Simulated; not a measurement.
# Ta3Ru: under pressure, part 2 of 4

The task, for Ta3Ru: put it under pressure.

DFT PBEsol, scalar-relativistic, plane waves, PAW.

## Step 4: Elastic constants at 2 GPa

Changes to input.yaml since step 3:

```diff
@@ -19,5 +19,8 @@
 output:
+  forces: true
+  stress: true
   eigenvalues: true
-phonons:
-  method: dfpt
-  eigenvectors: true
+elastic:
+  mode: relaxed_ion
+  amplitude: 0.005
+  stencil: two_point
```

The run is started by

```bash
$ dft run input.yaml --threads 1 --pin off --max-ram 3072MiB --backend cpu --events-out ev --progress --plain --runs-dir out
```

The program printed:

```text
Warning: RAYON_NUM_THREADS=1 ignored (pool sized by the plan → 1); use --threads N
band count auto-derived: 36 (N_el = 55.0; filled up to band 28; 33 by the electrons, moments and atoms)
[... 7 set-up lines as earlier in the session ...]
Crystal: 4 atoms, lattice volume = 64.873 Å³
Basis set: ecut = 420 eV, 1243 PW (Γ), exchange–correlation on 64×64×64 points (8 copies of the dense FFT grid, shifted against one another)
Bands: 36, of which v1, the nominal top of the filled ones, is band 28 counted from 1 (27 counted from 0)
[... 2 set-up lines as earlier in the session ...]
k-points: 72 of 1728
[... 10 set-up lines as earlier in the session ...]
SCF iter   1: F=—  HF=-35236.962261 eV  |F-HF|=—  |Δ(HF+E_count)|=         —  Δρ=9.87e-3  dr2=1.02e-1  ethr=1.77e-3  ⟨swp⟩=5.0  Hψ=9329  notcnv=0
preconditioner: auto → Kerker (q_TF=auto, 2.654 Å⁻¹)  [metal: Δε(μ)=0.030 eV  Ē_g=5.496 eV  σ=0.150 eV  W_gap=0.05  n_scr=14 (ndim 8)  ℏωp=22.1 eV  f_vac=0.000  D(μ)=2.26/eV (n_scr^D=14)]
SCF iter   2: F=—  HF=-35236.953574 eV  |F-HF|=—  |Δ(HF+E_count)|=   8.69e-3  Δρ=4.63e-3  dr2=2.38e-2  ethr=1.85e-4  ⟨swp⟩=1.0  Hψ=3170  notcnv=0
SCF iter   3: F=—  HF=-35236.950582 eV  |F-HF|=—  |Δ(HF+E_count)|=   2.99e-3  Δρ=5.53e-4  dr2=2.33e-4  ethr=4.32e-5  ⟨swp⟩=2.0  Hψ=2984  notcnv=0
SCF iter   4: F=—  HF=-35236.950530 eV  |F-HF|=—  |Δ(HF+E_count)|=   5.23e-5  Δρ=7.57e-5  dr2=1.33e-6  ethr=4.24e-7  ⟨swp⟩=2.0  Hψ=4121  notcnv=0
SCF iter   5: F=—  HF=-35236.950533 eV  |F-HF|=—  |Δ(HF+E_count)|=   2.65e-6  Δρ=3.14e-5  dr2=9.07e-7  ethr=2.43e-9  ⟨swp⟩=2.0  Hψ=4709  notcnv=0
SCF iter   6: F=—  HF=-35236.950532 eV  |F-HF|=—  |Δ(HF+E_count)|=   7.72e-8  Δρ=4.32e-6  dr2=5.29e-9  ethr=1.65e-9  ⟨swp⟩=1.2  Hψ=2615  notcnv=0
SCF iter   7: F=—  HF=-35236.950532 eV  |F-HF|=—  |Δ(HF+E_count)|=  2.84e-10  Δρ=1.00e-6  dr2=3.00e-10  ethr=9.62e-12  ⟨swp⟩=2.0  Hψ=4559  notcnv=0
SCF iter   8: F=—  HF=-35236.950532 eV  |F-HF|=—  |Δ(HF+E_count)|=  3.64e-11  Δρ=1.30e-7  dr2=3.87e-12  ethr=5.46e-13 (applied; sched 1.00e-12)  ⟨swp⟩=2.0  Hψ=4242  notcnv=0
SCF iter   9: F=—  HF=-35236.950532 eV  |F-HF|=—  |Δ(HF+E_count)|=  7.28e-12  Δρ=1.23e-8  dr2=1.32e-13  ethr=7.04e-15 (applied; sched 1.00e-12)  ⟨swp⟩=2.0  Hψ=4672  notcnv=0  defer=5
SCF iter  10: F=-35236.950532 eV  HF=-35236.950532 eV  |F-HF|=0.00e0  |Δ(HF+E_count)|=  1.46e-11  Δρ=1.36e-9  dr2=1.51e-15  ethr=1.00e-12  ⟨swp⟩=4.2  Hψ=7246  notcnv=0
the search or the solves at the SCF's close seem to have found levels that the self-consistency loop had missed (the run counts 2). By its estimate they hold under 1e-12 electrons; where the run keeps them, the occupations were computed again with them
SCF 1 converged in 10 iterations: F = -35236.950532 eV  dr2 = 1.51e-15
Crystal: 4 atoms, lattice volume = 64.548 Å³
Symmetry: 16 space group operations
k-points: 163 of 1728
[... 2 set-up lines as earlier in the session ...]
iter 1 solved again at ethr=7.51e-6 eV; its pass at ethr=3.10e-3 eV (dr2=4.13e-3 eV) is discarded
SCF iter   1: F=—  HF=-35236.944820 eV  |F-HF|=—  |Δ(HF+E_count)|=         —  Δρ=1.72e-3  dr2=3.96e-3  ethr=7.51e-6  ⟨swp⟩=2.0  Hψ=26039  notcnv=0  defer=5
preconditioner: auto → Kerker (q_TF=auto, 2.656 Å⁻¹)  [metal: Δε(μ)=0.010 eV  Ē_g=5.530 eV  σ=0.150 eV  W_gap=0.02  n_scr=14 (ndim 8)  ℏωp=22.2 eV  f_vac=0.000  D(μ)=2.29/eV (n_scr^D=14)]
SCF iter   2: F=—  HF=-35236.944523 eV  |F-HF|=—  |Δ(HF+E_count)|=   2.96e-4  Δρ=8.08e-4  dr2=9.25e-4  ethr=7.21e-6  ⟨swp⟩=1.0  Hψ=5860  notcnv=0  defer=5
SCF iter   3: F=—  HF=-35236.944415 eV  |F-HF|=—  |Δ(HF+E_count)|=   1.08e-4  Δρ=1.25e-4  dr2=1.92e-5  ethr=1.68e-6  ⟨swp⟩=1.0  Hψ=5863  notcnv=0  defer=5
SCF iter   4: F=—  HF=-35236.944411 eV  |F-HF|=—  |Δ(HF+E_count)|=   3.90e-6  Δρ=2.20e-5  dr2=2.37e-7  ethr=3.48e-8  ⟨swp⟩=1.5  Hψ=6001  notcnv=0  defer=5
SCF iter   5: F=—  HF=-35236.944410 eV  |F-HF|=—  |Δ(HF+E_count)|=   7.07e-7  Δρ=3.60e-6  dr2=6.70e-9  ethr=4.31e-10  ⟨swp⟩=2.0  Hψ=10530  notcnv=0  defer=5
SCF iter   6: F=—  HF=-35236.944410 eV  |F-HF|=—  |Δ(HF+E_count)|=  8.00e-10  Δρ=7.20e-7  dr2=1.87e-10  ethr=1.22e-11  ⟨swp⟩=2.1  Hψ=7507  notcnv=0  defer=5
SCF iter   7: F=—  HF=-35236.944410 eV  |F-HF|=—  |Δ(HF+E_count)|=  7.28e-12  Δρ=1.43e-7  dr2=1.52e-11  ethr=3.40e-13 (applied; sched 1.00e-12)  ⟨swp⟩=2.2  Hψ=10176  notcnv=0  defer=7
SCF iter   8: F=—  HF=-35236.944410 eV  |F-HF|=—  |Δ(HF+E_count)|=  7.28e-12  Δρ=2.19e-8  dr2=3.12e-13  ethr=2.76e-14 (applied; sched 1.00e-12)  ⟨swp⟩=2.1  Hψ=7178  notcnv=0  defer=8
SCF iter   9: F=-35236.944410 eV  HF=-35236.944410 eV  |F-HF|=1.46e-11  |Δ(HF+E_count)|=  1.46e-11  Δρ=3.45e-9  dr2=5.96e-15  ethr=1.00e-12  ⟨swp⟩=4.0  Hψ=17429  notcnv=0
SCF 2 converged in 9 iterations: F = -35236.944410 eV  dr2 = 5.96e-15
Crystal: 4 atoms, lattice volume = 65.197 Å³
iter 1 solved again at ethr=1.43e-9 eV; its pass at ethr=3.10e-3 eV (dr2=7.89e-7 eV) is discarded
SCF iter   1: F=—  HF=-35236.952559 eV  |F-HF|=—  |Δ(HF+E_count)|=         —  Δρ=2.12e-4  dr2=7.83e-7  ethr=1.43e-9  ⟨swp⟩=2.2  Hψ=25401  notcnv=0  defer=5
preconditioner: auto → Kerker (q_TF=auto, 2.652 Å⁻¹)  [metal: Δε(μ)=0.006 eV  Ē_g=5.476 eV  σ=0.150 eV  W_gap=0.01  n_scr=14 (ndim 8)  ℏωp=22.1 eV  f_vac=0.000  D(μ)=2.35/eV (n_scr^D=14)]
SCF iter   2: F=—  HF=-35236.952560 eV  |F-HF|=—  |Δ(HF+E_count)|=   1.06e-6  Δρ=1.08e-4  dr2=2.10e-7  ethr=1.42e-9  ⟨swp⟩=1.0  Hψ=5861  notcnv=0  defer=5
SCF iter   3: F=—  HF=-35236.952560 eV  |F-HF|=—  |Δ(HF+E_count)|=   4.50e-8  Δρ=1.26e-6  dr2=1.31e-9  ethr=3.81e-10  ⟨swp⟩=1.1  Hψ=5873  notcnv=0  defer=5
SCF iter   4: F=—  HF=-35236.952560 eV  |F-HF|=—  |Δ(HF+E_count)|=  7.49e-10  Δρ=4.74e-7  dr2=1.59e-10  ethr=2.39e-12  ⟨swp⟩=2.0  Hψ=10096  notcnv=0  defer=5
SCF iter   5: F=—  HF=-35236.952560 eV  |F-HF|=—  |Δ(HF+E_count)|=  3.64e-11  Δρ=8.86e-8  dr2=8.27e-12  ethr=2.88e-13 (applied; sched 1.00e-12)  ⟨swp⟩=2.0  Hψ=7588  notcnv=0  defer=6
SCF iter   6: F=—  HF=-35236.952560 eV  |F-HF|=—  |Δ(HF+E_count)|=    0.00e0  Δρ=2.00e-8  dr2=3.03e-13  ethr=1.50e-14 (applied; sched 1.00e-12)  ⟨swp⟩=2.0  Hψ=7753  notcnv=0  defer=7
SCF iter   7: F=-35236.952560 eV  HF=-35236.952560 eV  |F-HF|=1.46e-11  |Δ(HF+E_count)|=  7.28e-12  Δρ=2.64e-9  dr2=6.11e-15  ethr=1.00e-12  ⟨swp⟩=4.0  Hψ=17781  notcnv=0
SCF 3 converged in 7 iterations: F = -35236.952560 eV  dr2 = 6.11e-15
Crystal: 4 atoms, lattice volume = 64.872 Å³
Symmetry: 8 space group operations
k-points: 280 of 1728
[... 1 set-up line as earlier in the session ...]
iter 1 solved again at ethr=3.62e-5 eV; its pass at ethr=3.10e-3 eV (dr2=1.99e-2 eV) is discarded
SCF iter   1: F=—  HF=-35236.958854 eV  |F-HF|=—  |Δ(HF+E_count)|=         —  Δρ=6.48e-3  dr2=1.99e-2  ethr=3.62e-5  ⟨swp⟩=2.0  Hψ=49300  notcnv=0
preconditioner: auto → Kerker (q_TF=auto, 2.654 Å⁻¹)  [metal: Δε(μ)=0.007 eV  Ē_g=5.505 eV  σ=0.150 eV  W_gap=0.01  n_scr=14 (ndim 8)  ℏωp=22.1 eV  f_vac=0.000  D(μ)=2.32/eV (n_scr^D=14)]
SCF iter   2: F=—  HF=-35236.952529 eV  |F-HF|=—  |Δ(HF+E_count)|=   6.32e-3  Δρ=3.24e-3  dr2=5.72e-3  ethr=3.62e-5  ⟨swp⟩=1.0  Hψ=10080  notcnv=0
SCF iter   3: F=—  HF=-35236.950099 eV  |F-HF|=—  |Δ(HF+E_count)|=   2.43e-3  Δρ=4.00e-4  dr2=6.22e-5  ethr=1.04e-5  ⟨swp⟩=2.7  Hψ=17355  notcnv=0
SCF iter   4: F=—  HF=-35236.950083 eV  |F-HF|=—  |Δ(HF+E_count)|=   1.69e-5  Δρ=6.07e-5  dr2=1.79e-6  ethr=1.13e-7  ⟨swp⟩=2.1  Hψ=15938  notcnv=0
SCF iter   5: F=—  HF=-35236.950082 eV  |F-HF|=—  |Δ(HF+E_count)|=   6.44e-7  Δρ=1.28e-5  dr2=9.67e-8  ethr=3.25e-9  ⟨swp⟩=2.0  Hψ=14077  notcnv=0
SCF iter   6: F=—  HF=-35236.950082 eV  |F-HF|=—  |Δ(HF+E_count)|=   1.08e-8  Δρ=2.24e-6  dr2=2.01e-9  ethr=1.76e-10  ⟨swp⟩=2.1  Hψ=16011  notcnv=0
SCF iter   7: F=—  HF=-35236.950082 eV  |F-HF|=—  |Δ(HF+E_count)|=  1.82e-10  Δρ=3.38e-7  dr2=6.28e-11  ethr=3.65e-12  ⟨swp⟩=2.0  Hψ=16039  notcnv=0
SCF iter   8: F=—  HF=-35236.950082 eV  |F-HF|=—  |Δ(HF+E_count)|=  7.28e-12  Δρ=5.35e-8  dr2=1.79e-12  ethr=1.14e-13 (applied; sched 1.00e-12)  ⟨swp⟩=2.0  Hψ=13240  notcnv=0
SCF iter   9: F=-35236.950082 eV  HF=-35236.950082 eV  |F-HF|=0.00e0  |Δ(HF+E_count)|=  7.28e-12  Δρ=9.46e-9  dr2=4.44e-14  ethr=1.00e-12  ⟨swp⟩=5.0  Hψ=36216  notcnv=0
SCF 4 converged in 9 iterations: F = -35236.950082 eV  dr2 = 4.44e-14
relax step   1: F+E_penalty+E_count = -35236.95008188 eV  Δ(F+E_penalty+E_count) = +0.000e0 eV  max|allowed force component| = 1.130e-2 eV/Å  Δτ_max = 0.0000 Å  (9 SCF iters, accepted)
iter 1 solved again at ethr=9.15e-8 eV; its pass at ethr=3.10e-3 eV (dr2=5.03e-5 eV) is discarded
SCF iter   1: F=—  HF=-35236.950071 eV  |F-HF|=—  |Δ(HF+E_count)|=         —  Δρ=2.15e-4  dr2=4.87e-5  ethr=9.15e-8  ⟨swp⟩=2.0  Hψ=36657  notcnv=0
preconditioner: auto → Kerker (q_TF=auto, 2.654 Å⁻¹)  [metal: Δε(μ)=0.008 eV  Ē_g=5.505 eV  σ=0.150 eV  W_gap=0.01  n_scr=14 (ndim 8)  ℏωp=22.1 eV  f_vac=0.000  D(μ)=2.32/eV (n_scr^D=14)]
SCF iter   2: F=—  HF=-35236.950062 eV  |F-HF|=—  |Δ(HF+E_count)|=   8.18e-6  Δρ=1.28e-4  dr2=1.90e-5  ethr=8.86e-8  ⟨swp⟩=1.0  Hψ=10069  notcnv=0
SCF iter   3: F=—  HF=-35236.950056 eV  |F-HF|=—  |Δ(HF+E_count)|=   6.53e-6  Δρ=1.54e-5  dr2=1.11e-7  ethr=3.46e-8  ⟨swp⟩=2.0  Hψ=13469  notcnv=0
SCF iter   4: F=—  HF=-35236.950056 eV  |F-HF|=—  |Δ(HF+E_count)|=   1.08e-7  Δρ=1.57e-6  dr2=1.19e-9  ethr=2.02e-10  ⟨swp⟩=2.1  Hψ=17077  notcnv=0
SCF iter   5: F=—  HF=-35236.950056 eV  |F-HF|=—  |Δ(HF+E_count)|=  1.67e-10  Δρ=3.25e-7  dr2=4.02e-11  ethr=2.17e-12  ⟨swp⟩=2.0  Hψ=13665  notcnv=0
SCF iter   6: F=—  HF=-35236.950056 eV  |F-HF|=—  |Δ(HF+E_count)|=    0.00e0  Δρ=5.08e-8  dr2=8.44e-13  ethr=7.31e-14 (applied; sched 1.00e-12)  ⟨swp⟩=2.0  Hψ=14276  notcnv=0  defer=2
SCF iter   7: F=-35236.950056 eV  HF=-35236.950056 eV  |F-HF|=0.00e0  |Δ(HF+E_count)|=    0.00e0  Δρ=6.66e-9  dr2=1.37e-14  ethr=1.00e-12  ⟨swp⟩=4.1  Hψ=34741  notcnv=0
SCF 5 converged in 7 iterations: F = -35236.950056 eV  dr2 = 1.37e-14
relax step   2: F+E_penalty+E_count = -35236.95005569 eV  Δ(F+E_penalty+E_count) = +2.620e-5 eV  max|allowed force component| = 2.427e-2 eV/Å  Δτ_max = 0.0020 Å  (7 SCF iters, rejected (line search))
SCF iter   1: F=—  HF=-35236.950095 eV  |F-HF|=—  |Δ(HF+E_count)|=         —  Δρ=1.47e-4  dr2=2.28e-5  ethr=4.12e-7  ⟨swp⟩=6.8  Hψ=26179  notcnv=0
SCF iter   2: F=—  HF=-35236.950092 eV  |F-HF|=—  |Δ(HF+E_count)|=   2.94e-6  Δρ=8.73e-5  dr2=8.84e-6  ethr=4.14e-8  ⟨swp⟩=1.0  Hψ=12321  notcnv=0
SCF iter   3: F=—  HF=-35236.950089 eV  |F-HF|=—  |Δ(HF+E_count)|=   2.50e-6  Δρ=1.06e-5  dr2=5.39e-8  ethr=1.61e-8  ⟨swp⟩=2.0  Hψ=13447  notcnv=0
SCF iter   4: F=—  HF=-35236.950089 eV  |F-HF|=—  |Δ(HF+E_count)|=   3.35e-7  Δρ=1.14e-6  dr2=4.43e-10  ethr=9.80e-11  ⟨swp⟩=2.0  Hψ=17085  notcnv=0
SCF iter   5: F=—  HF=-35236.950089 eV  |F-HF|=—  |Δ(HF+E_count)|=  7.28e-12  Δρ=2.51e-7  dr2=2.39e-11  ethr=8.06e-13 (applied; sched 1.00e-12)  ⟨swp⟩=2.1  Hψ=14212  notcnv=0
SCF iter   6: F=—  HF=-35236.950089 eV  |F-HF|=—  |Δ(HF+E_count)|=    0.00e0  Δρ=4.21e-8  dr2=5.95e-13  ethr=4.34e-14 (applied; sched 1.00e-12)  ⟨swp⟩=2.0  Hψ=14412  notcnv=0  defer=2
SCF iter   7: F=-35236.950089 eV  HF=-35236.950089 eV  |F-HF|=7.28e-12  |Δ(HF+E_count)|=  1.46e-11  Δρ=6.07e-9  dr2=1.62e-14  ethr=1.00e-12  ⟨swp⟩=4.0  Hψ=34648  notcnv=0
SCF 6 converged in 7 iterations: F = -35236.950089 eV  dr2 = 1.62e-14
relax step   3: F+E_penalty+E_count = -35236.95008914 eV  Δ(F+E_penalty+E_count) = -7.260e-6 eV  max|allowed force component| = 3.118e-8 eV/Å  Δτ_max = 0.0006 Å  (7 SCF iters, accepted)
[... 25 lines left out ...]
relax step   1: F+E_penalty+E_count = -35236.95008188 eV  Δ(F+E_penalty+E_count) = +0.000e0 eV  max|allowed force component| = 1.130e-2 eV/Å  Δτ_max = 0.0000 Å  (9 SCF iters, accepted)
iter 1 solved again at ethr=9.24e-9 eV; its pass at ethr=3.10e-3 eV (dr2=5.08e-6 eV) is discarded
SCF iter   1: F=—  HF=-35236.950090 eV  |F-HF|=—  |Δ(HF+E_count)|=         —  Δρ=6.82e-5  dr2=4.92e-6  ethr=9.24e-9  ⟨swp⟩=2.0  Hψ=36621  notcnv=0
SCF iter   2: F=—  HF=-35236.950090 eV  |F-HF|=—  |Δ(HF+E_count)|=   5.88e-8  Δρ=4.07e-5  dr2=1.92e-6  ethr=8.95e-9  ⟨swp⟩=1.0  Hψ=10069  notcnv=0
SCF iter   3: F=—  HF=-35236.950089 eV  |F-HF|=—  |Δ(HF+E_count)|=   6.05e-7  Δρ=4.90e-6  dr2=1.12e-8  ethr=3.49e-9  ⟨swp⟩=2.0  Hψ=13466  notcnv=0
SCF iter   4: F=—  HF=-35236.950089 eV  |F-HF|=—  |Δ(HF+E_count)|=   1.79e-9  Δρ=4.96e-7  dr2=1.20e-10  ethr=2.03e-11  ⟨swp⟩=2.1  Hψ=17112  notcnv=0
SCF iter   5: F=—  HF=-35236.950089 eV  |F-HF|=—  |Δ(HF+E_count)|=    0.00e0  Δρ=1.03e-7  dr2=4.03e-12  ethr=2.19e-13 (applied; sched 1.00e-12)  ⟨swp⟩=2.0  Hψ=13842  notcnv=0
SCF iter   6: F=-35236.950089 eV  HF=-35236.950089 eV  |F-HF|=2.18e-11  |Δ(HF+E_count)|=  7.28e-12  Δρ=1.60e-8  dr2=8.23e-14  ethr=1.00e-12  ⟨swp⟩=3.5  Hψ=41659  notcnv=0
SCF 9 converged in 6 iterations: F = -35236.950089 eV  dr2 = 8.23e-14
relax step   2: F+E_penalty+E_count = -35236.95008914 eV  Δ(F+E_penalty+E_count) = -7.260e-6 eV  max|allowed force component| = 3.269e-8 eV/Å  Δτ_max = 0.0006 Å  (6 SCF iters, accepted)
iter 1 solved again at ethr=1.00e-12 eV; its pass at ethr=3.10e-3 eV (dr2=1.57e-12 eV) is discarded
SCF iter   1: F=—  HF=-35236.950088 eV  |F-HF|=—  |Δ(HF+E_count)|=         —  Δρ=4.99e-8  dr2=1.48e-12  ethr=1.00e-12  ⟨swp⟩=2.5  Hψ=44032  notcnv=0
SCF iter   2: F=—  HF=-35236.950089 eV  |F-HF|=—  |Δ(HF+E_count)|=   9.96e-7  Δρ=2.42e-8  dr2=3.39e-13  ethr=2.70e-15 (applied; sched 1.00e-12)  ⟨swp⟩=3.0  Hψ=26012  notcnv=0
SCF iter   3: F=—  HF=-35236.950089 eV  |F-HF|=—  |Δ(HF+E_count)|=  1.46e-11  Δρ=1.67e-8  dr2=1.53e-13  ethr=6.17e-16 (applied; sched 1.00e-12)  ⟨swp⟩=1.0  Hψ=10080  notcnv=0
iter 4 did not close the SCF: its close was put off for the readings that it lacked (scf_convergence_deferred on its scf_iter line)
SCF iter   4: F=-35236.950089 eV  HF=-35236.950089 eV  |F-HF|=0.00e0  |Δ(HF+E_count)|=  1.46e-11  Δρ=5.04e-9  dr2=1.51e-14  ethr=2.78e-16 (applied; sched 1.00e-12)  ⟨swp⟩=2.0  Hψ=11282  notcnv=0
iter 5 did not close the SCF: its close was put off for the readings that it lacked (scf_convergence_deferred on its scf_iter line)
SCF iter   5: F=-35236.950089 eV  HF=-35236.950089 eV  |F-HF|=7.28e-12  |Δ(HF+E_count)|=  1.46e-11  Δρ=2.81e-9  dr2=4.61e-15  ethr=1.82e-16 (applied; sched 1.00e-12)  ⟨swp⟩=1.0  Hψ=10080  notcnv=0
iter 6 did not close the SCF: its close was put off for the readings that it lacked (scf_convergence_deferred on its scf_iter line)
SCF iter   6: F=-35236.950089 eV  HF=-35236.950089 eV  |F-HF|=7.28e-12  |Δ(HF+E_count)|=  1.46e-11  Δρ=1.60e-9  dr2=1.66e-15  ethr=1.82e-16 (applied; sched 1.00e-12)  ⟨swp⟩=1.0  Hψ=10080  notcnv=0
iter 7 did not close the SCF: its close was put off for the readings that it lacked (scf_convergence_deferred on its scf_iter line)
SCF iter   7: F=-35236.950089 eV  HF=-35236.950089 eV  |F-HF|=1.46e-11  |Δ(HF+E_count)|=  1.46e-11  Δρ=1.09e-9  dr2=7.19e-16  ethr=1.82e-16 (applied; sched 1.00e-12)  ⟨swp⟩=1.0  Hψ=10080  notcnv=0
SCF iter   8: F=-35236.950089 eV  HF=-35236.950089 eV  |F-HF|=1.46e-11  |Δ(HF+E_count)|=  1.46e-11  Δρ=2.91e-10  dr2=4.79e-17  ethr=1.00e-12  ⟨swp⟩=1.6  Hψ=21602  notcnv=0
SCF 10 converged in 8 iterations: F = -35236.950089 eV  dr2 = 4.79e-17
SCF converged after 10 iterations
Free energy (F): -35236.950532 eV
Harris-Foulkes:  -35236.950532 eV  (|F-HF|=0.00e0)
Internal energy: -35236.771808 eV  (E = F + TS)
E sigma→0 (E₀):  -35236.861170 eV
Entropy (-TS):   -0.178725 eV (-44.681 meV/atom)
Fermi energy:    20.625604 eV
--- Per-component energies (eV) ---
  E_band       = -342.703208
  E_kinetic    = 1616.811308
  E_local      = -2966.162872  (includes V_loc(G=0)·N_el)
  E_nonlocal   = 398.394609
  E_hartree    = 1014.938003
  E_xc         = -842.424005
  E_vxc        = -852.717239  (∫ρ·V_xc dr)
  E_paw        = -28217.868131  (= ΣΔE_a)
  E_vpaw       = -568.905284  (= ΣTr[D̂ρ^β])
  E_aug_tail   = 0.000266  (compensation charges beyond the density's cutoff)
  E_ewald      = -6241.355222
  E_core_change = 0.894235  (= ΣΔE_core)
  E_smearing   = -0.178725  (= −TS)
  E_closure    = 0.000000  (closes the sum)
  Σ components = -35236.950532   (vs F -35236.950532, Δ=0.00e0)
--- Forces (eV/Å), atoms counted from 1 ---
  atom   1  Ta    -0.00000000    -0.00000000    -0.00000000
  atom   2  Ta    -0.00000000    -0.00000000     0.00000000
  atom   3  Ta     0.00000000    -0.00000000    -0.00000000
  atom   4  Ru    -0.00000000     0.00000000    -0.00000000
  max |Σ_I F_I| component: 3.70e-17 eV/Å
--- Stress (GPa, compression-positive) ---
        1.998660       0.000000       0.000000
        0.000000       1.998660      -0.000000
       -0.000000       0.000000       1.998660
  P = ⅓ Tr σ = 1.9987 GPa (19.987 kbar)
--- Band table (eV; the first three rows and the last of 72) ---
  k-point 0: bands = ["-52.1007", "-46.8035", "-46.7493", "-46.0943", "-22.1217", "-22.1217", "-22.1217", "-13.4758", "-13.4758", "-13.4758", "-13.4454", "-13.4454", "-13.4454", "-12.5376", "-12.5376", "-12.5376", "12.2928", "15.6171", "15.6171", "17.8332", "17.8332", "17.8332", "18.7192", "18.7192", "18.7192", "20.4240", "20.4240", "20.4240", "21.6201", "21.6201", "25.2841", "25.2841", "25.7831", "25.7831", "26.2256", "26.2256"]
  k-point 1: bands = ["-52.1007", "-46.8021", "-46.7499", "-46.0952", "-22.1219", "-22.1219", "-22.1217", "-13.5341", "-13.5024", "-13.5024", "-13.4213", "-13.4213", "-13.3770", "-12.5486", "-12.5346", "-12.5346", "12.4160", "15.6959", "15.6959", "17.6440", "17.7991", "17.7991", "18.7289", "18.7368", "18.7368", "20.3718", "20.3718", "20.5063", "21.6363", "21.6363", "25.2198", "25.2198", "25.4446", "25.5605", "25.5605", "26.2140"]
  k-point 2: bands = ["-52.1006", "-46.7981", "-46.7519", "-46.0977", "-22.1223", "-22.1223", "-22.1215", "-13.5793", "-13.5391", "-13.5391", "-13.3915", "-13.3915", "-13.3101", "-12.5727", "-12.5262", "-12.5262", "12.7736", "15.9260", "15.9260", "17.2867", "17.7279", "17.7279", "18.6053", "18.7608", "18.7608", "20.1909", "20.1909", "20.7311", "21.7157", "21.7157", "23.9530", "24.9280", "24.9280", "25.2180", "25.2180", "26.0874"]
  k-point 71: bands = ["-52.0999", "-46.7687", "-46.7687", "-46.1132", "-22.1267", "-22.1218", "-22.1218", "-13.8182", "-13.5483", "-13.5483", "-13.4946", "-13.1874", "-13.1847", "-12.5603", "-12.5603", "-12.4511", "15.8789", "15.8789", "15.9329", "16.3132", "17.8831", "18.3305", "18.5839", "18.5839", "19.5594", "19.6018", "19.7446", "19.7446", "21.0892", "22.1271", "22.1271", "22.8650", "24.7363", "24.7980", "25.0122", "25.4169"]
--- Elastic constants: 2 strain directions × 2 members + reference (group order 48) ---
  dense FFT box of the reference and of every strained cell: 32×32×32
  strains applied: 11, 23; error gains: componentwise 1.00 (the most a stress slope's error grows in a printed constant), spectral 1.73 (1 for all six strains in a standard setting)
  C = ∂σ_k/∂η_j (tension-positive GPa; Voigt order 11 22 33 23 13 12):
       404.404    171.570    171.570     -0.000      0.000      0.000
       171.570    404.404    171.570      0.000     -0.000     -0.000
       171.570    171.570    404.404     -0.000     -0.000      0.000
         0.000     -0.000     -0.000     86.432     -0.000      0.000
         0.000     -0.000     -0.000      0.000     86.432     -0.000
        -0.000      0.000      0.000      0.000     -0.000     86.432
  reference stress σ⁰ (GPa):     -1.999     -1.999     -1.999      0.000      0.000     -0.000
  C* (energy form; C + prestress term) asymmetry max|C*_kj − C*_jk| = 2.842e-14 GPa — a small one proves nothing (zero by symmetry where the batch's group is 432, −43m or m−3m); a large one is finite-difference/SCF noise where every solve meets its electron count
  moduli (Voigt/Reuss/Hill, GPa): K = 249.18/249.18/249.18   G = 98.43/96.36/97.39   E = 258.50   ν = 0.327
  mechanically stable: yes (min eigenvalue of sym C = 86.43 GPa)
  strain η (Voigt 11):  stress-route row diagonal C_11 = 404.40 GPa, energy-path curvature d²(F+E_count+ΔE)/dδ²/Ω₀ = 404.41 GPa
         δ    σ_11 (GPa)             F (eV)   n_scf  n_hpsi   n_pw
    -5.000e-3      -4.0603      -35236.9444104       9   98961   1287   relax 0 steps, max|allowed force component| 1.11e-16 eV/Å
     5.000e-3      -0.0163      -35236.9525599       7   82739   1303   relax 0 steps, max|allowed force component| 1.11e-16 eV/Å
  strain η (Voigt 23):  stress-route row diagonal C_44 = 86.43 GPa, energy-path curvature d²(F+E_count+ΔE)/dδ²/Ω₀ = 87.45 GPa
         δ    σ_23 (GPa)             F (eV)   n_scf  n_hpsi   n_pw
    -5.000e-3      -0.4322      -35236.9500891       8  145787   1299   relax 3 steps, max|allowed force component| 3.12e-8 eV/Å
     5.000e-3       0.4322      -35236.9500891       8  147320   1299   relax 2 steps, max|allowed force component| 3.27e-8 eV/Å
```

Wall time 5.1 min (1 thread of Arm Neoverse V1, shared host); peak memory 0.75 GiB.

The cell stands under 2.0 GPa, so these are stress–strain coefficients at that pressure.

What follows for a polycrystal (Hill averages; density 16.482 g/cm³):

| quantity | value |
| --- | --- |
| bulk modulus B | 249.2 GPa |
| shear modulus G | 97.4 GPa |
| B/G | 2.56 |
| universal anisotropy index | 0.11 |
| sound speeds v_l, v_t | 4796, 2431 m/s |
| Debye temperature Θ | 320 K |

Young's modulus by Cartesian direction:

```csv
direction,E (GPa)
"(1, 0, 0)",302
"(0, 1, 0)",302
"(0, 0, 1)",302
"(1, 1, 0)",247
"(1, 0, 1)",247
"(0, 1, 1)",247
"(1, 1, 1)",232
```

(Continued in part 3 of 4.)
